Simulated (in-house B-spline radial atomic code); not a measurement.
**Cl⁷⁺: ionisation energy by several methods**

How far do functionals differ on the ionisation energy of Cl⁷⁺? Each run solves Cl⁷⁺ and then the next ion ([He] 2s2 2p5).

Method: Dirac-Coulomb, several functionals; spherical all-electron atom at the radial basis limit. Code: in-house B-spline radial atomic code version 1.

### 1 The system

```
element       : chlorine (Z = 17)
charge        : +7
electrons     : 10
configuration : [He] 2s2 2p6
nucleus       : Fermi, rms radius 3.365 fm
```

Outer shells as boxes (Hund's rule):

[He] 2s2 2p6
```
[He] core
2s [↑↓]
2p [↑↓][↑↓][↑↓]
```

### 2 PW91

The run's settings:

```ini
Z = 17
electrons = 10.0
configuration = [He] 2s2 2p6
hamiltonian = dirac
method = pw91,pw91
spin_polarised = False
nucleus = fermi
rms_radius = 3.3654
mass_number = 35
atomic_mass = 34.968852694
speed_of_light = 137.035999084
```

### 3 relativistic LDA

The settings differ from step 2 so:

```diff
@@ -4,3 +4,3 @@
 hamiltonian = dirac
-method = pw91,pw91
+method = lda_x_rel,vwn
 spin_polarised = False
```

### 4 BLYP

The settings differ from step 3 so:

```diff
@@ -4,3 +4,3 @@
 hamiltonian = dirac
-method = lda_x_rel,vwn
+method = b88,lyp
 spin_polarised = False
```

### 5 LDA (VWN5)

The settings differ from step 4 so:

```diff
@@ -4,3 +4,3 @@
 hamiltonian = dirac
-method = b88,lyp
+method = lda,vwn
 spin_polarised = False
```

### 6 exchange-only LDA

The settings differ from step 5 so:

```diff
@@ -4,3 +4,3 @@
 hamiltonian = dirac
-method = lda,vwn
+method = lda,
 spin_polarised = False
```

### 7 PBE

The settings differ from step 6 so:

```diff
@@ -4,3 +4,3 @@
 hamiltonian = dirac
-method = lda,
+method = pbe,pbe
 spin_polarised = False
```

Q: The tabulated ionisation energy is 348.306 ± 0.007 eV (measured; NIST Atomic Spectra Database). What does each method give, and which comes nearest?

As calculated:

| method | rung | total energy (hartree) | ΔSCF (eV) | −ε highest (eV) | ΔSCF less tabulated (eV) |
| --- | --- | --- | --- | --- | --- |
| relativistic LDA | LDA | -444.8338 | 349.85 | 322.44 (2p3/2) | +1.54 |
| LDA (VWN5) | LDA | -445.0770 | 349.98 | 322.56 (2p3/2) | +1.67 |
| exchange-only LDA | LDA | -444.1246 | 347.49 | 320.09 (2p3/2) | -0.82 |
| PW91 | GGA | -446.5622 | 350.46 | 323.01 (2p3/2) | +2.16 |
| BLYP | GGA | -446.6056 | 350.27 | 322.80 (2p3/2) | +1.96 |
| PBE | GGA | -446.4082 | 350.15 | 322.71 (2p3/2) | +1.84 |

Tables give 348.306 ± 0.007 eV (measured; NIST Atomic Spectra Database) for the ionisation energy. exchange-only LDA misses by -0.82 eV, the least, and PW91 by +2.16 eV (0.62 %), the most. PBE is off by +1.84 eV. Open shells are averaged (over orientations, and over spins where the run is restricted), while tables refer to the lowest levels. For the semilocal functionals minus the highest level recovers only 92 % of their own ΔSCF value, a mark of self-interaction.

**Sources of the measured values.**

From NIST Atomic Spectra Database: ionisation energy of Cl⁷⁺ 348.306 eV.

Time and hardware: 6 timed runs behind this took 0.55 to 0.87 s of wall time each (median 0.57 s), on one thread (processor not recorded).
